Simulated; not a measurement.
**CdPd: response to strain**

Aim: deform CdPd (zz strain of +2 %) and compute stress, forces and field gradients with LAPW, PAW and all-electron datasets made for the crystal.

Computed with an electronic-structure code (DFT PBEsol, scalar-relativistic, unless a step's input says otherwise).

**1. Starting point**

It takes space group P4/mmm (No. 123, tetragonal). The conventional cell has a = 3.028 Å, b = 3.028 Å, c = 3.631 Å, α = 90.00°, β = 90.00°, γ = 90.00°. Cd (site symmetry 4/mmm) is surrounded by 8 Pd at 2.81 Å and 4 Cd at 3.03 Å. Pd (site symmetry 4/mmm) is surrounded by 8 Cd at 2.81 Å and 4 Pd at 3.03 Å.

Coordinates:

```cif
data_structure
_symmetry_space_group_name_H-M 'P4/mmm'
_symmetry_Int_Tables_number 123
_cell_length_a 3.0276
_cell_length_b 3.0276
_cell_length_c 3.6310
_cell_angle_alpha 90.000
_cell_angle_beta 90.000
_cell_angle_gamma 90.000
_cell_volume 33.28
loop_
_atom_site_label
_atom_site_type_symbol
_atom_site_symmetry_multiplicity
_atom_site_Wyckoff_symbol
_atom_site_fract_x
_atom_site_fract_y
_atom_site_fract_z
_atom_site_occupancy
Cd1 Cd 1 a 0.00000 0.00000 0.00000 1
Pd1 Pd 1 d 0.50000 0.50000 0.50000 1
```

The file gives the conventional cell by its symmetry; the runs use the cell typed in the input.

Atoms are numbered in the order of the input: Cd1, Pd2.

**2. After the deformation**

Space group P4/mmm before, P4/mmm after.

**3. All-electron LAPW**

File input.yaml:

```yaml
crystal:
  lattice:
    - [3.0276, 0.0, 0.0]
    - [0.0, 3.0276, 0.0]
    - [0.0, 0.0, 3.70362]
  atoms:
    - { symbol: Cd, position: [0.0, 0.0, 0.0] }
    - { symbol: Pd, position: [0.5, 0.5, 0.5] }
kpoints:
  mp_grid: { grid: [11, 11, 9] }
  band_path:
    path:
      - [0.0, 0.0, 0.0]
      - [0.0, 0.5, 0.0]
      - [0.5, 0.5, 0.0]
      - [0.0, 0.0, 0.0]
      - [0.0, 0.0, 0.5]
      - [0.0, 0.5, 0.5]
      - [0.5, 0.5, 0.5]
      - [0.0, 0.0, 0.5]
      - [0.0, 0.5, 0.0]
    npoints: 5
scf:
  occupations: { method: fermi_dirac, width: 0.05 }
hamiltonian:
  xc: pbesol
  pseudopotentials: { kind: all_electron, lapw: { basis_error: 0.0005 } }
output:
  forces: true
  stress: true
  eigenvalues: true
```

The run is started by

```sh
$ dft run input.yaml --threads 1 --pin off --max-ram 3072MiB --backend cpu --events-out ev --progress --plain --runs-dir out
```

What it wrote, cut to the lines that bear on the results:

```text
LAPW: plane waves up to 8.418 Å⁻¹, error target 5.0e-4 eV per atom; small_component_spin mean_spin; Pd in spheres of 1.412 Å, 28 of its electrons in bands, Dirac shells []; Cd in spheres of 1.418 Å, 20 of its electrons in bands, Dirac shells []
[...]
Pseudopotentials: kind: all_electron
Pseudopotential: Cd, LAPW, valence charge 20, Koelling and Harmon's equation, gaussian nucleus
Pseudopotential: Pd, LAPW, valence charge 28, Koelling and Harmon's equation, gaussian nucleus
Functional definition: PBEsol
[...]
Crystal: 2 atoms, lattice volume = 33.949 Å³
Basis set: ecut = 269.95533217310884 eV, 345 PW (Γ), exchange–correlation at level 2
Bands: 29, of which v1, the nominal top of the filled ones, is band 24 counted from 1 (23 counted from 0)
Symmetry: 16 space group operations
Space group: P4/mmm (ITA 123), of the structure as read, at distance tolerance 3.2e-5 Å
k-points: 105 of 1089
[...]
SCF iter   1: F=—  HF=-289407.780780 eV  |F-HF|=—  |Δ(HF+E_count)|=         —  Δρ=4.91e-2  dr2=9.81e-1  ethr=2.04e-3  ⟨swp⟩=2.0  Hψ=19968  notcnv=0
[...]
the basis was enlarged: its passes take 86.3 KiB over the memory plan, 1 of 1 planned eigensolver slots
[...]
SCF iter  11: F=-289406.416655 eV  HF=-289406.416655 eV  |F-HF|=2.63e-8  |Δ(HF+E_count)|=   4.53e-8  Δρ=5.24e-6  dr2=1.85e-8  ethr=2.79e-10  ⟨swp⟩=2.0  Hψ=8750  notcnv=0
[...]
NSCF: frozen V_eff on 41 k-points
SCF converged after 11 iterations
Free energy (F): -289406.416655 eV
[...]
E sigma→0 (E₀):  -289406.414862 eV
Entropy (-TS):   -0.003587 eV (-1.793 meV/atom)
Fermi energy:    19.233210 eV
[...]
--- Forces (eV/Å), atoms counted from 1 ---
  atom   1  Cd     0.00000000     0.00000000     0.00000000
  atom   2  Pd     0.00000000     0.00000000     0.00000000
[...]
--- Stress (GPa, compression-positive) ---
       -3.764095      -0.000000      -0.000000
       -0.000000      -3.764095      -0.000000
       -0.000000      -0.000000      -4.046225
  P = ⅓ Tr σ = -3.8581 GPa (-38.581 kbar)
--- Band table (eV; the first three rows and the last of 105) ---
[...]
```

Wall time 31 s (1 thread of Intel Xeon Platinum 8488C (Sapphire Rapids), shared host); peak memory 0.6 GiB.

Read from it: pressure -3.86 GPa; no gap.

**4. PAW on the default files**

File input.yaml:

```yaml
crystal:
  lattice:
    - [3.0276, 0.0, 0.0]
    - [0.0, 3.0276, 0.0]
    - [0.0, 0.0, 3.70362]
  atoms:
    - { symbol: Cd, position: [0.0, 0.0, 0.0] }
    - { symbol: Pd, position: [0.5, 0.5, 0.5] }
kpoints:
  mp_grid: { grid: [11, 11, 9] }
scf:
  occupations: { method: fermi_dirac, width: 0.05 }
hamiltonian:
  xc: pbesol
  pseudopotentials: { kind: paw }
output:
  forces: true
  stress: true
  eigenvalues: true
  efg: { contact_densities: true }
```

The run is started by

```sh
$ dft run input.yaml --threads 1 --pin off --max-ram 3072MiB --backend cpu --events-out ev --progress --plain --runs-dir out
```

What it wrote, cut to the lines that bear on the results:

```text
Pd, Cd: output.efg is read without spin–orbit coupling, which moves field gradients at and beside such atoms by some per cent and up to a factor of two; PAW files take it under magnetization.noncollinear and magnetization.spin_orbit
[...]
Pseudopotentials: kind: paw
Pseudopotential: Cd, paw, valence charge 20, recommended cutoff 420 eV (normal)
Pseudopotential: Pd, paw, valence charge 18, recommended cutoff 420 eV (normal)
[... 1 set-up line as earlier in the session ...]
[...]
Crystal: 2 atoms, lattice volume = 33.949 Å³
Basis set: ecut = 420 eV, 629 PW (Γ), exchange–correlation on 48×48×50 points (8 copies of the dense FFT grid, shifted against one another)
Bands: 23, of which v1, the nominal top of the filled ones, is band 19 counted from 1 (18 counted from 0)
[... 2 set-up lines as earlier in the session ...]
k-points: 105 of 1089
[...]
Free energy (F): -15091.567088 eV
[...]
E sigma→0 (E₀):  -15091.565293 eV
Entropy (-TS):   -0.003589 eV (-1.794 meV/atom)
Fermi energy:    17.777762 eV
[...]
--- Forces (eV/Å), atoms counted from 1 ---
  atom   1  Cd    -0.00000000     0.00000000     0.00000000
  atom   2  Pd     0.00000000    -0.00000000    -0.00000000
[...]
--- Stress (GPa, compression-positive) ---
       -3.732547      -0.000000      -0.000000
       -0.000000      -3.732547      -0.000000
       -0.000000      -0.000000      -4.027109
  P = ⅓ Tr σ = -3.8307 GPa (-38.307 kbar)
--- PAW observables at the nuclei: V_zz in 10²¹ V/m², potentials from the cell's mean, atoms counted from 1 ---
  atom   1  Cd V_zz =    -3.905426   η = 0.0000   by run symmetry: allowed
            electrostatic potential = -7714.365051 V   contact ρ = 1034403.142100 e/Å³
  atom   2  Pd V_zz =    +4.128414   η = 0.0000   by run symmetry: allowed
            electrostatic potential = -7253.266909 V   contact ρ = 864328.821389 e/Å³
--- Band table (eV; the first three rows and the last of 105) ---
[... band rows left out ...]
[...]
```

Run time: 4.5 s. Hardware: 1 thread of Intel Xeon Platinum 8488C (Sapphire Rapids), shared host; peak memory 0.45 GiB.

Read from it: pressure -3.83 GPa; no gap; Vzz Cd1 -3.91 (η = 0.00), Pd2 4.13 (η = 0.00) (10²¹ V/m²).

**5. Datasets made for this crystal**

Edit input.yaml of step 4 so:

```diff
@@ -14,3 +14,3 @@
   xc: pbesol
-  pseudopotentials: { kind: paw }
+  pseudopotentials: { kind: all_electron, datasets: crystal }
 output:
```

The run is started by

```sh
$ dft run input.yaml --threads 1 --pin off --max-ram 3072MiB --backend cpu --events-out ev --progress --plain --runs-dir out
```

What it wrote, cut to the lines that bear on the results:

```text
[...]
Pd, Cd: output.efg is read without spin–orbit coupling, which moves field gradients at and beside such atoms by some per cent and up to a factor of two; PAW files take it under magnetization.noncollinear and magnetization.spin_orbit
[...]
[... 1 set-up line as earlier in the session ...]
Pseudopotential: Cd, paw, valence charge 20, recommended cutoff 260 eV (normal), Koelling and Harmon's equation, gaussian nucleus
Pseudopotential: Pd, paw, valence charge 18, recommended cutoff 260 eV (normal), Koelling and Harmon's equation, gaussian nucleus
[... 1 set-up line as earlier in the session ...]
[...]
Crystal: 2 atoms, lattice volume = 33.949 Å³
Basis set: ecut = 260 eV, 325 PW (Γ), exchange–correlation on 32×32×40 points (8 copies of the dense FFT grid, shifted against one another)
Bands: 15, of which v1, the nominal top of the filled ones, is band 11 counted from 1 (10 counted from 0)
[...]
  atom   1  Cd    -0.00000000     0.00000000     0.00000000
  atom   2  Pd     0.00000000    -0.00000000    -0.00000000
[...]
--- Stress (GPa, compression-positive) ---
       -3.763398      -0.000000      -0.000000
       -0.000000      -3.763398      -0.000000
       -0.000000      -0.000000      -4.045191
  P = ⅓ Tr σ = -3.8573 GPa (-38.573 kbar)
  It holds what live shells' own plane waves past their cutoff add
--- PAW observables at the nuclei: V_zz in 10²¹ V/m², potentials from the cell's mean, atoms counted from 1 ---
  atom   1  Cd V_zz =    -3.986342   η = 0.0000   by run symmetry: allowed
            electrostatic potential = -7712.415869 V   contact ρ = 1034373.477861 e/Å³
  atom   2  Pd V_zz =    +4.070250   η = 0.0000   by run symmetry: allowed
            electrostatic potential = -7251.438480 V   contact ρ = 864331.077227 e/Å³
--- Band table (eV; the first three rows and the last of 105) ---
  k-point 0: bands = ["9.9731", "10.1446", "10.7686", "11.0133", "11.0133", "11.2676", "15.7850", "16.1694", "17.5853", "17.5853", "17.8894", "22.0342", "27.4818"]
[...]
```

It took 12 s on 1 thread of Intel Xeon Platinum 8488C (Sapphire Rapids), shared host; peak memory 0.64 GiB.

Result: pressure -3.86 GPa; no gap; Vzz Cd1 -3.99 (η = 0.00), Pd2 4.07 (η = 0.00) (10²¹ V/m²).

**6. Stress and forces compared**

Stress (GPa, compression positive):

```tsv
method	xx	yy	zz	yz	xz	xy
LAPW	-3.76	-3.76	-4.05	0.00	0.00	0.00
PAW	-3.73	-3.73	-4.03	0.00	0.00	0.00
crystal datasets	-3.76	-3.76	-4.05	0.00	0.00	0.00
```

| method | pressure (GPa) | Vzz Cd1 (10²¹ V/m²) | Vzz Pd2 (10²¹ V/m²) | SCF cycles, all passes |
| --- | --- | --- | --- | --- |
| LAPW | -3.86 | – | – | 11 |
| PAW | -3.83 | -3.91 | 4.13 | 7 |
| crystal datasets | -3.86 | -3.99 | 4.07 | 9 |

**7. Results**

```
                                 quantity                                              value
                                 pressure  LAPW -3.86, PAW -3.83, crystal datasets -3.86 GPa
largest shear or deviatoric stress (LAPW)                                           0.19 GPa
```

What this shows: The largest part of the stress beyond the pressure is 0.19 GPa in size, in the zz component; the atoms are carried along and not relaxed. No run of the undeformed cell stands beside it, so the pressure holds what the given cell had before the change. PAW: stress within 0.03 GPa of LAPW. Crystal datasets: stress within 0.01 GPa of LAPW.
